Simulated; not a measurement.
**K3Sr: one candidate structure**

Aim: relax K3Sr from this start, structure listed in a database for this formula (P6_3/mmc, No. 194), and see where it ends.

Program: an electronic-structure code. Level of theory: DFT r2SCAN, scalar-relativistic, plane waves, PAW. These are calculated values, not measurements.

### Step 1. The starting structure

Symmetry: P6_3/mmc, No. 194, hexagonal system. The conventional cell has a = 9.207 Å, b = 9.207 Å, c = 7.511 Å, α = 90.00°, β = 90.00°, γ = 120.00°.

As a file:

```xyz
8
Lattice="9.2069 0.0000 0.0000 -4.6034 7.9734 0.0000 0.0000 0.0000 7.5106" Properties=species:S:1:pos:R:3 pbc="T T T"
K     2.3193    1.3391    5.6330
K     6.8875    1.3391    5.6330
K     4.6034    5.2952    5.6330
K     2.2841    6.6343    1.8777
K    -2.2841    6.6343    1.8777
K     0.0000    2.6781    1.8777
Sr    4.6034    2.6578    1.8777
Sr    0.0000    5.3156    5.6330
```

### Step 2. Probe: one point at the start

input.yaml

```yaml
crystal:
  lattice:
    - [9.206868183, 0.0, 0.0]
    - [-4.6034340915, 7.9733817358, 0.0]
    - [0.0, 0.0, 7.51062]
  atoms:
    - { symbol: K, position: [0.335885, 0.1679425, 0.75] }
    - { symbol: K, position: [0.8320575, 0.1679425, 0.75] }
    - { symbol: K, position: [0.8320575, 0.664115, 0.75] }
    - { symbol: K, position: [0.664115, 0.8320575, 0.25] }
    - { symbol: K, position: [0.1679425, 0.8320575, 0.25] }
    - { symbol: K, position: [0.1679425, 0.335885, 0.25] }
    - { symbol: Sr, position: [0.66666667, 0.33333333, 0.25] }
    - { symbol: Sr, position: [0.33333333, 0.66666667, 0.75] }
basis:
  ecutwfc: 500
kpoints:
  mp_grid: { grid: [3, 3, 4] }
hamiltonian:
  xc: r2scan
scf:
  occupations: { method: gaussian, width: 0.1 }
  lower_state_search: "off"
output:
  forces: true
  stress: true
  eigenvalues: true
```

The run is started by

```console
dft run input.yaml --threads 1 --pin off --max-ram 2560MiB --backend cpu --events-out ev --progress --plain --runs-dir out
```

What it wrote (excerpt; [...] marks lines left out):

```text
[...]
SCF converged after 8 iterations
Free energy (F): -16364.167341 eV
[...]
E sigma→0 (E₀):  -16364.129361 eV
Entropy (-TS):   -0.075960 eV (-9.495 meV/atom)
Fermi energy:    2.465011 eV
[...]
--- Forces (eV/Å), atoms counted from 1 ---
  atom   1  K      0.01673424     0.00966152     0.00000000
  atom   2  K     -0.01673424     0.00966152     0.00000000
  atom   3  K      0.00000000    -0.01932303     0.00000000
  atom   4  K     -0.01673424    -0.00966152     0.00000000
  atom   5  K      0.01673424    -0.00966152     0.00000000
  atom   6  K      0.00000000     0.01932303     0.00000000
  atom   7  Sr    -0.00000000    -0.00000000     0.00000000
  atom   8  Sr     0.00000000     0.00000000     0.00000000
[...]
--- Stress (GPa, compression-positive) ---
        0.198064       0.000000       0.000000
        0.000000       0.198064       0.000000
        0.000000       0.000000       0.051564
  P = ⅓ Tr σ = 0.1492 GPa (1.492 kbar)
--- Band table (eV; the first three rows and the last of 9) ---
[...]
```

Wall time 45 s (1 thread of Arm Neoverse V1, shared host); peak memory 2.1 GiB.

Read-out: pressure 0.1 GPa, largest force 0.02 eV/Å, gap on this mesh none (metal). The gap decides the next run's mesh: 6×6×6 points.

### Step 3. The relaxation

input.yaml, as its differences from that of step 2:

```diff
@@ -17,3 +17,3 @@
 kpoints:
-  mp_grid: { grid: [3, 3, 4] }
+  mp_grid: { grid: [6, 6, 6] }
 hamiltonian:
@@ -22,3 +22,2 @@
   occupations: { method: gaussian, width: 0.1 }
-  lower_state_search: "off"
 output:
@@ -27 +26,6 @@
   eigenvalues: true
+relax:
+  adjacent_minimum: "off"
+  f_tol: 0.01
+  max_steps: 80
+  cell: { stress_tol: 0.05 }
```

The run is started by

```console
dft run input.yaml --threads 1 --pin off --max-ram 2560MiB --backend cpu --events-out ev --progress --plain --runs-dir out
```

What it wrote (excerpt; [...] marks lines left out):

```text
Warning: RAYON_NUM_THREADS=1 ignored (pool sized by the plan → 1); use --threads N
[...]
Pseudopotentials: kind: paw
Pseudopotential: K, paw, valence charge 9, recommended cutoff 500 eV (meta_gga), K.paw
Pseudopotential: Sr, paw, valence charge 10, recommended cutoff 500 eV (meta_gga), Sr.paw
Functional definition: r2SCAN
[...]
Crystal: 8 atoms, lattice volume = 551.354 Å³
Basis set: ecut = 500 eV, 14043 PW (Γ), exchange–correlation on 288×288×240 points (64 copies of the dense FFT grid, shifted against one another)
Bands: 45, of which v1, the nominal top of the filled ones, is band 37 counted from 1 (36 counted from 0)
Symmetry: 24 space group operations
Space group: P63/mmc (ITA 194), of the structure as read, at distance tolerance 8.2e-5 Å
k-points: 28 of 216
[...]
  F+E_penalty+E_count = -16364.20098630 eV   max|allowed force component| = 4.293e-4 eV/Å   (the final SCF, on the basis selected at the relaxed cell)
  cell:  # Å, volume = 567.2284 Å³
    - [9.284461036566219, 0.0, 0.0]
    - [-4.642230518283109, 8.040579118113149, 0.0]
    - [0.0, 0.0, 7.598256572609028]
  atoms:
    - { symbol: K, position: [0.33800047851399045, 0.16900023925699523, 0.7500000000000001] }
    - { symbol: K, position: [0.8309997607430046, 0.16900023925699523, 0.7500000000000001] }
    - { symbol: K, position: [0.8309997607430047, 0.6619995214860096, 0.7500000000000001] }
    - { symbol: K, position: [0.6619995214860097, 0.8309997607430049, 0.25000000000000006] }
    - { symbol: K, position: [0.16900023925699525, 0.8309997607430049, 0.25000000000000006] }
    - { symbol: K, position: [0.16900023925699523, 0.33800047851399045, 0.25000000000000006] }
    - { symbol: Sr, position: [0.6666666666666666, 0.33333333333333337, 0.25000000000000006] }
    - { symbol: Sr, position: [0.33333333333333337, 0.6666666666666667, 0.7500000000000001] }
```

Wall time 7.1 min (1 thread of Arm Neoverse V1, shared host); peak memory 2.2 GiB.

The steps of the relaxation:

| step | energy from step 1 (eV/cell) | largest force component (eV/Å) | pressure (GPa) | volume (Å³) |
| --- | --- | --- | --- | --- |
| 1 | 0.0000 | 0.0123 | 0.15 | 551.35 |
| 2 | -0.0026 | 0.0105 | 0.12 | 554.39 |
| 3 | -0.0074 | 0.0004 | 0.01 | 567.23 |
| 4 | -0.0081 | 0.0004 | 0.01 | 567.23 |

Step 1 is the start. Step 4 repeats the geometry before it on a plane-wave basis chosen anew for that cell, so its energy need not be comparable with the rows above.

|  | before | after | change |
| --- | --- | --- | --- |
| a (Å) | 9.207 | 9.284 | +0.8 % |
| b (Å) | 9.207 | 9.284 | +0.8 % |
| c (Å) | 7.511 | 7.598 | +1.2 % |
| volume (Å³/atom) | 68.92 | 70.90 | +2.9 % |
| shortest distance (Å) | 4.568 | 4.577 | +0.2 % |
| space group (0.01 Å) | P6_3/mmc | P6_3/mmc | same |

Forces and stress were held to the start's 24 operations: a distortion of lower symmetry was not tested.

### Step 4. Variant: ecutwfc 450 eV, mp_grid.grid [4, 4, 4]

input.yaml

```yaml
crystal:
  lattice:
    - [9.2844610366, 0.0, 0.0]
    - [-4.6422305183, 8.0405791181, 0.0]
    - [0.0, 0.0, 7.5982565726]
  atoms:
    - { symbol: K, position: [0.3380004785, 0.1690002393, 0.75] }
    - { symbol: K, position: [0.8309997607, 0.1690002393, 0.75] }
    - { symbol: K, position: [0.8309997607, 0.6619995215, 0.75] }
    - { symbol: K, position: [0.6619995215, 0.8309997607, 0.25] }
    - { symbol: K, position: [0.1690002393, 0.8309997607, 0.25] }
    - { symbol: K, position: [0.1690002393, 0.3380004785, 0.25] }
    - { symbol: Sr, position: [0.6666666667, 0.3333333333, 0.25] }
    - { symbol: Sr, position: [0.3333333333, 0.6666666667, 0.75] }
basis:
  ecutwfc: "450 eV"
kpoints:
  mp_grid: { grid: [4, 4, 4] }
hamiltonian:
  xc: r2scan
scf:
  occupations: { method: gaussian, width: 0.1 }
output:
  forces: true
  eigenvalues: true
  stress: true
```

The run is started by

```console
dft run input.yaml --threads 1 --pin off --max-ram 2560MiB --backend cpu --events-out ev --progress --plain --runs-dir out
```

What it wrote (excerpt; [...] marks lines left out):

```text
Warning: basis.ecutwfc = 450 eV is below the records' recommended 500 eV, and the density's cutoff is lower with it unless basis.ecutrho_ratio is high enough to keep the records' density cutoff: compare with a run at a higher cutoff
Warning: RAYON_NUM_THREADS=1 ignored (pool sized by the plan → 1); use --threads N
[...]
Pseudopotentials: kind: paw
Pseudopotential: K, paw, valence charge 9, recommended cutoff 500 eV (meta_gga), K.paw
Pseudopotential: Sr, paw, valence charge 10, recommended cutoff 500 eV (meta_gga), Sr.paw
Functional definition: r2SCAN
[...]
Crystal: 8 atoms, lattice volume = 567.228 Å³
Basis set: ecut = 450 eV, 12297 PW (Γ), exchange–correlation on 288×288×216 points (64 copies of the dense FFT grid, shifted against one another)
Bands: 45, of which v1, the nominal top of the filled ones, is band 37 counted from 1 (36 counted from 0)
Symmetry: 24 space group operations
Space group: P63/mmc (ITA 194), of the structure as read, at distance tolerance 8.3e-5 Å
k-points: 12 of 64
[...]
SCF iter   8: F=-16364.204274 eV  HF=-16364.204274 eV  |F-HF|=3.21e-9  |Δ(HF+E_count)|=   8.11e-8  Δρ=8.95e-7  dr2=2.06e-8  dr2_τ=4.17e-10  ethr=1.35e-10  ⟨swp⟩=12.8  Hψ=2705  notcnv=0
[...]
SCF converged after 8 iterations
Free energy (F): -16364.204274 eV
[...]
E sigma→0 (E₀):  -16364.182472 eV
Entropy (-TS):   -0.043603 eV (-5.450 meV/atom)
Fermi energy:    2.373295 eV
[...]
--- Forces (eV/Å), atoms counted from 1 ---
  atom   1  K      0.00681406     0.00393410     0.00000000
  atom   2  K     -0.00681406     0.00393410     0.00000000
  atom   3  K      0.00000000    -0.00786820     0.00000000
  atom   4  K     -0.00681406    -0.00393410     0.00000000
  atom   5  K      0.00681406    -0.00393410     0.00000000
  atom   6  K     -0.00000000     0.00786820     0.00000000
  atom   7  Sr    -0.00000000    -0.00000000     0.00000000
  atom   8  Sr     0.00000000     0.00000000     0.00000000
[...]
--- Stress (GPa, compression-positive) ---
        0.028450       0.000000       0.000000
        0.000000       0.028450       0.000000
        0.000000       0.000000      -0.061255
  P = ⅓ Tr σ = -0.0015 GPa (-0.015 kbar)
--- Band table (eV; the first three rows and the last of 12) ---
[...]
```

It took 45 s on 1 thread of Arm Neoverse V1, shared host; peak memory 1.9 GiB.

```tsv
run	ending	energy change	pressure (GPa)	gap (eV)	force (eV/Å)	cycles	time
step 3	converged	0	0.0	0.00	0.00	-	7.1 min
variant	converged	-0.4 meV/atom	0.0	0.00	0.01	8	45 s
```

Changing the cutoff and k-point mesh leaves the energy as it was (-0.4 meV/atom).

### Step 5. Results

Formation energies count from the elements, computed with the same settings in runs not shown here.

```
                          quantity                                                                       value
                              cell  a = 9.284 Å, b = 9.284 Å, c = 7.598 Å, α = 90.00°, β = 90.00°, γ = 120.00°
                       space group                                                          P6_3/mmc (No. 194)
                            volume                                                               70.90 Å³/atom
                   gap on the mesh                                                                none (metal)
formation energy from the elements                                                              +0.115 eV/atom
```

In words: The space group stayed P6_3/mmc, and from the first guess the volume went from 68.92 to 70.90 Å³/atom. The formation energy of +0.12 eV/atom is positive, so the elements lie lower than this structure; another structure of the compound can lie lower.
